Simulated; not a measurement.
# CuI: varying the input, part 2 of 2

The task: vary one input for CuI at random, run each variation, and where one fails, undo its changes one group at a time.

DFT PBE, scalar-relativistic, plane waves, PAW for the reference; the trials change it, as their inputs show. Earlier steps stand in the parts before.

These settings were drawn at random to show what each does; none of the numbers is a converged property of the crystal.

The input of step 2, to which the differences refer:

```yaml
crystal:
  lattice:
    - [0.0, 2.862089, 2.862089]
    - [2.862089, 0.0, 2.862089]
    - [2.862089, 2.862089, 0.0]
  atoms:
    - { symbol: Cu, position: [0.0, 0.0, 0.0], spin: 1.0 }
    - { symbol: I, position: [0.5, 0.5, 0.5] }
basis:
  ecutwfc: 420
kpoints:
  mp_grid: { grid: [4, 4, 4] }
hamiltonian:
  xc: pbe
scf:
  occupations: { method: gaussian, width: 0.1 }
  lower_state_search: "off"
output:
  forces: true
  stress: true
  eigenvalues: true
  populations: true
magnetization:
  spin_polarized: true
```

## (7) Trial 3, with the spin settings set back

The input, input.yaml:

```yaml
crystal:
  lattice:
    - [0.0, 2.862089, 2.862089]
    - [2.862089, 0.0, 2.862089]
    - [2.862089, 2.862089, 0.0]
  atoms:
    - { symbol: Cu, position: [0.0, 0.0, 0.0] }
    - { symbol: I, position: [0.5, 0.5, 0.5] }
basis:
  ecutwfc: 420
kpoints:
  mp_grid: { kspacing: 0.75 }
hamiltonian:
  xc: pbe
  hubbard: { sites: [{ site: 4, l: d, u_eff: 3.0 }] }
scf:
  occupations: { method: fermi_dirac, width: 0.073 }
  max_iter: 40
output:
  forces: true
  stress: true
  eigenvalues: true
```

Started as:

```bash
dft run input.yaml --threads 1 --pin off --max-ram 1331MiB --backend cpu --events-out ev --progress --plain --runs-dir out
```

Standard output:

```text
Error: invalid value for `hamiltonian.hubbard.sites[].site`: index 4 out of range (n_sites = 2)
```

Run time: 0.13 s. Hardware: 1 thread, shared host; peak memory 0.12 GiB.

The program refuses the input.

## (8) Trial 3, with the Hubbard term set back

input.yaml: that of step 7 with these lines changed.

```diff
@@ -14,3 +14,2 @@
   xc: pbe
-  hubbard: { sites: [{ site: 4, l: d, u_eff: 3.0 }] }
 scf:
```

Started as:

```bash
dft run input.yaml --threads 1 --pin off --max-ram 1331MiB --backend cpu --events-out ev --progress --plain --runs-dir out
```

Standard output (excerpt; [...] marks lines left out):

```text
[...]
SCF converged after 7 iterations
Free energy (F): -14137.613912 eV
[...]
E sigma→0 (E₀):  -14137.613326 eV
Entropy (-TS):   -0.001172 eV (-0.586 meV/atom)
Fermi energy:    10.883287 eV
[...]
--- Forces (eV/Å), atoms counted from 1 ---
  atom   1  Cu    -0.00000000     0.00000000    -0.00000000
  atom   2  I      0.00000000     0.00000000    -0.00000000
[...]
--- Stress (GPa, compression-positive) ---
        2.659026       0.000000       0.000000
        0.000000       2.659026      -0.000000
        0.000000      -0.000000       2.659026
  P = ⅓ Tr σ = 2.6590 GPa (26.590 kbar)
--- Band table (eV) ---
  k-point 0: bands = ["-100.8334", "-58.2567", "-58.2567", "-58.2567", "-34.8195", "-34.8195", "-34.8195", "-34.8195", "-34.8195", "-3.5515", "8.6578", "8.6578", "8.6729", "8.6729", "8.6729", "8.9164", "8.9164", "8.9164", "11.5446", "18.0739", "18.0739", "18.0739"]
[...]
```

Wall time 0.84 s (1 thread of an x86-64 CPU, shared host); peak memory 0.42 GiB.

The run converges in 7 SCF iterations on 4 irreducible k-points: energy 123 meV per atom above the reference, pressure 2.66 GPa, gap between the k-points 0.95 eV.

## (9) Trial 4

The input, input.yaml:

```yaml
crystal:
  lattice:
    - [0.0, 2.862089, 2.862089]
    - [2.862089, 0.0, 2.862089]
    - [2.862089, 2.862089, 0.0]
  atoms:
    - { symbol: Cu, position: [0.0, 0.0, 0.0] }
    - { symbol: I, position: [0.5, 0.5, 0.5] }
basis:
  ecutwfc: 420
  ecutrho_ratio: 4
kpoints:
  mp_grid: { grid: [4, 4, 4] }
hamiltonian:
  xc: pbe
  hubbard: { sites: [{ species: Cu, l: d, u_eff: 3.6 }] }
scf:
  occupations: { method: gaussian, width: 0.1 }
output:
  forces: true
  stress: true
  eigenvalues: true
  dos: { method: smearing }
```

Started as:

```bash
dft run input.yaml --threads 1 --pin off --max-ram 1331MiB --backend cpu --events-out ev --progress --plain --runs-dir out
```

Standard output (excerpt; [...] marks lines left out):

```text
[...]
SCF converged after 11 iterations
Free energy (F): -14137.694162 eV
[...]
E sigma→0 (E₀):  -14137.691569 eV
Entropy (-TS):   -0.005187 eV (-2.594 meV/atom)
Fermi energy:    10.142814 eV
[...]
--- Forces (eV/Å), atoms counted from 1 ---
  atom   1  Cu    -0.00000000    -0.00000000     0.00000000
  atom   2  I      0.00000000    -0.00000000     0.00000000
[...]
--- Stress (GPa, compression-positive) ---
        1.763988      -0.000000       0.000000
       -0.000000       1.763988      -0.000000
       -0.000000      -0.000000       1.763988
  P = ⅓ Tr σ = 1.7640 GPa (17.640 kbar)
--- Band table (eV; the first three rows and the last of 8) ---
  k-point 0: bands = ["-100.5137", "-57.9434", "-57.9434", "-57.9434", "-34.9842", "-34.9842", "-34.9836", "-34.9836", "-34.9836", "-3.6364", "7.1527", "7.1527", "7.1527", "7.1621", "7.1621", "8.8399", "8.8399", "8.8399", "11.5559", "18.0661", "18.0661", "18.0661"]
[...]
Occupation matrices written to <dir>
```

Run time: 2.3 s. Hardware: 1 thread of an x86-64 CPU, shared host; peak memory 0.41 GiB.

The run converges in 11 SCF iterations on 8 irreducible k-points: pressure 1.76 GPa, gap between the k-points 0.14 eV. Under a U the state reached may not be the lowest.

## (10) Trial 5

The input, input.yaml:

```yaml
crystal:
  lattice:
    - [0.0, 2.862089, 2.862089]
    - [2.862089, 0.0, 2.862089]
    - [2.862089, 2.862089, 0.0]
  atoms:
    - { symbol: Cu, position: [0.704, 0.903, 0.177] }
    - { symbol: I, position: [1.204, 1.403, 0.677] }
basis:
  ecutwfc: 280
  precision: f64
kpoints:
  mp_grid: { grid: [4, 4, 4] }
hamiltonian:
  xc: pbe
  hubbard: { sites: [{ species: Cu, l: d, u_eff: 0.64 }] }
  dispersion: none
scf:
  occupations: { method: tetrahedron_uncorrected }
  mixing: { algorithm: anderson, ndim: 6 }
  initial_density: { chi_scale: 0, normalization: atom }
  max_iter: 61
output:
  forces: true
  stress: true
  eigenvalues: true
```

Started as:

```bash
dft run input.yaml --threads 1 --pin off --max-ram 1331MiB --backend cpu --events-out ev --progress --plain --runs-dir out
```

Standard output (excerpt; [...] marks lines left out):

```text
Warning: basis.ecutwfc = 280 eV is below the records' recommended 420 eV, and the density's cutoff is lower with it unless basis.ecutrho_ratio is high enough to keep the records' density cutoff: compare with a run at a higher cutoff
Warning: RAYON_NUM_THREADS=1 ignored (pool sized by the plan → 1); use --threads N
Cu: projections on atomic orbitals take those of the free atom [Ne] 3s2 3p6 3d10 4s1, of charge +0.00 (hamiltonian.pseudopotentials.projection_atoms); the dataset's partial waves leave at most 2.0e-6 of an orbital's norm unspanned inside its sphere
I: projections on atomic orbitals take those of the free atom [Kr] 4d10 5s2 5p5, of charge +0.00 (hamiltonian.pseudopotentials.projection_atoms); the dataset's partial waves leave at most 9.4e-6 of an orbital's norm unspanned inside its sphere
band count auto-derived: 23 (N_el = 36.0; filled up to band 18; 22 by the electrons, moments and atoms)
[...]
Pseudopotentials: kind: paw
Pseudopotential: Cu, paw, valence charge 19, recommended cutoff 420 eV (normal), Cu.paw
[...]
SCF iter  10: F=-14136.960938 eV  HF=-14136.960938 eV  |F-HF|=1.24e-8  |Δ(HF+E_count)|=   3.15e-7  Δρ=7.66e-6  dr2=1.80e-8  ethr=2.78e-10  ⟨swp⟩=5.8  Hψ=807  notcnv=0
[...]
SCF converged after 10 iterations
Stability not checked: this state was not tested for a lower state beside it, because the mixer in use, unlike msr1, does not test its closes by its own steps (another_mixer; see scf.mixing.algorithm and scf.lower_state_search)
Free energy (F): -14136.960938 eV
[...]
E sigma→0 (E₀):  -14136.960938 eV
Entropy (-TS):   -0.000020 eV (-0.010 meV/atom)
Fermi energy:    10.439340 eV
[...]
--- Forces (eV/Å), atoms counted from 1 ---
  atom   1  Cu     0.00000000     0.00000000    -0.00000000
  atom   2  I     -0.00000000    -0.00000000     0.00000000
[...]
--- Stress (GPa, compression-positive) ---
        1.799763       0.000000      -0.000000
       -0.000000       1.799763      -0.000000
       -0.000000      -0.000000       1.799763
  P = ⅓ Tr σ = 1.7998 GPa (17.998 kbar)
--- Band table (eV; the first three rows and the last of 8) ---
[... band rows left out ...]
[...]
Occupation matrices written to <dir>
```

It took 1.8 s on 1 thread of an x86-64 CPU, shared host; peak memory 0.39 GiB.

The run converges in 10 SCF iterations on 8 irreducible k-points: pressure 1.80 GPa, no gap on the mesh. It warns that the cutoff lies under the recommended one; that the count of filled bands differs between k-points. Under a U the state reached may not be the lowest.

## (11) Trial 6

The input, input.yaml:

```yaml
crystal:
  lattice:
    - [-0.0245580413, 2.7761981406, 2.7610699513]
    - [2.8566650949, -0.0973077802, 2.8338196903]
    - [2.7169424779, 2.7092252625, 0.0424148368]
  atoms:
    - { symbol: Cu, position: [0.0, 0.0, 0.0] }
    - { symbol: I, position: [0.5, 0.5, 0.5] }
basis:
  ecutwfc: 420
kpoints:
  mp_grid: { grid: [4, 4, 4] }
  mesh: [4, 4, 4]
hamiltonian:
  xc: pbe
scf:
  occupations: { method: gaussian, width: 0.1 }
  max_iter: 72
output:
  forces: true
  stress: true
  eigenvalues: true
```

Started as:

```bash
dft run input.yaml --threads 1 --pin off --max-ram 1331MiB --backend cpu --events-out ev --progress --plain --runs-dir out
```

Standard output:

```text
Error: YAML parse error: error: line 13 column 3: unknown field `mesh`, expected one of mp_grid, list, band_path, initial_grid, further_shifts
  --> <input>:13:3
   |
11 | kpoints:
12 |   mp_grid: { grid: [4, 4, 4] }
13 |   mesh: [4, 4, 4]
   |   ^ unknown field `mesh`, expected one of mp_grid, list, band_path, initial_grid, further_shifts
14 | hamiltonian:
15 |   xc: pbe
   |
```

Wall time 0.02 s (1 thread, shared host); peak memory 0.05 GiB.

The program refuses the input.

## (12) Trial 6, without the unknown key

input.yaml: that of step 11 with these lines changed.

```diff
@@ -12,3 +12,2 @@
   mp_grid: { grid: [4, 4, 4] }
-  mesh: [4, 4, 4]
 hamiltonian:
```

Started as:

```bash
dft run input.yaml --threads 1 --pin off --max-ram 1331MiB --backend cpu --events-out ev --progress --plain --runs-dir out
```

Standard output (excerpt; [...] marks lines left out):

```text
Warning: RAYON_NUM_THREADS=1 ignored (pool sized by the plan → 1); use --threads N
[...]
Pseudopotentials: kind: paw
Pseudopotential: Cu, paw, valence charge 19, recommended cutoff 420 eV (normal), Cu.paw
Pseudopotential: I, paw, valence charge 17, recommended cutoff 420 eV (normal), I.paw
Functional definition: PBE
[...]
Crystal: 2 atoms, lattice volume = 43.326 Å³
Basis set: ecut = 420 eV, 861 PW (Γ), exchange–correlation on 54×54×54 points (8 copies of the dense FFT grid, shifted against one another)
Bands: 22, of which v1, the nominal top of the filled ones, is band 18 counted from 1 (17 counted from 0)
Symmetry: 2 space group operations
Space group: P-1 (ITA 2), of the structure as read, at distance tolerance 3.5e-5 Å
k-points: 36 of 64
[...]
SCF iter   1: F=—  HF=-14137.787977 eV  |F-HF|=—  |Δ(HF+E_count)|=         —  Δρ=4.51e-3  dr2=4.64e-3  ethr=1.77e-3  ⟨swp⟩=5.3  Hψ=3557  notcnv=0
[...]
SCF iter   7: F=-14137.786300 eV  HF=-14137.786300 eV  |F-HF|=1.11e-8  |Δ(HF+E_count)|=   1.86e-7  Δρ=8.51e-6  dr2=1.77e-8  ethr=2.78e-10  ⟨swp⟩=5.1  Hψ=4099  notcnv=0
[...]
SCF converged after 7 iterations
Free energy (F): -14137.786300 eV
[...]
E sigma→0 (E₀):  -14137.783297 eV
Entropy (-TS):   -0.006007 eV (-3.003 meV/atom)
Fermi energy:    12.043469 eV
[...]
--- Forces (eV/Å), atoms counted from 1 ---
  atom   1  Cu     0.00000000     0.00000000     0.00000000
  atom   2  I      0.00000000     0.00000000     0.00000000
[...]
--- Stress (GPa, compression-positive) ---
        5.265430       1.319397      -0.947487
        1.319397       5.257705       0.315301
       -0.947487       0.315301       5.316885
  P = ⅓ Tr σ = 5.2800 GPa (52.800 kbar)
--- Band table (eV; the first three rows and the last of 36) ---
  k-point 0: bands = ["-99.8016", "-57.2250", "-57.2153", "-57.2049", "-33.8293", "-33.8269", "-33.8154", "-33.8058", "-33.8037", "-2.7730", "9.6460", "9.6724", "9.6985", "9.7218", "9.7436", "9.8118", "10.2043", "10.4825", "13.2190", "18.9311", "19.5132", "19.9417"]
[...]
```

Run time: 2.3 s. Hardware: 1 thread of an x86-64 CPU, shared host; peak memory 0.46 GiB.

The run converges in 7 SCF iterations on 36 irreducible k-points: energy 38.0 meV per atom above the reference, pressure 5.28 GPa, no gap on the mesh.

## (13) The trials side by side

What follows sums up all 2 parts.

```
trial                                                                                                                                    keys drawn  first outcome                             set back  last run, energy against the reference (per atom)  its CPU time
    1                                                                                                                      the k-points, the mixing      converged                                 none                                          -15.1 meV        0.88 s
    2                                                                           the Hubbard term, the charge, the wavefunction cutoff, the k-points        refused              the wavefunction cutoff                                                n/a         1.6 s
    3                                                            the Hubbard term, the SCF limits, the k-points, the occupations, the spin settings        refused  the spin settings, the Hubbard term                                            123 meV        0.75 s
    4                                                                                                the Hubbard term, the density cutoff, the task      converged                                 none                                                n/a         2.2 s
    5  the Hubbard term, the structure, the dispersion correction, the wavefunction cutoff, the mixing, the occupations, the grid and accuracy keys      converged                                 none                                                n/a         1.7 s
    6                                                                                                                 the structure, an unknown key        refused                       an unknown key                                           38.0 meV         2.1 s
```

Of the 6 drawn inputs in this table 3 converged at once. Energies (at zero smearing) are compared only where functional, U, dispersion, potentials, charge, fields and number of atoms are the reference's. These settings were drawn at random to show what each does; none of the numbers is a converged property of the crystal.
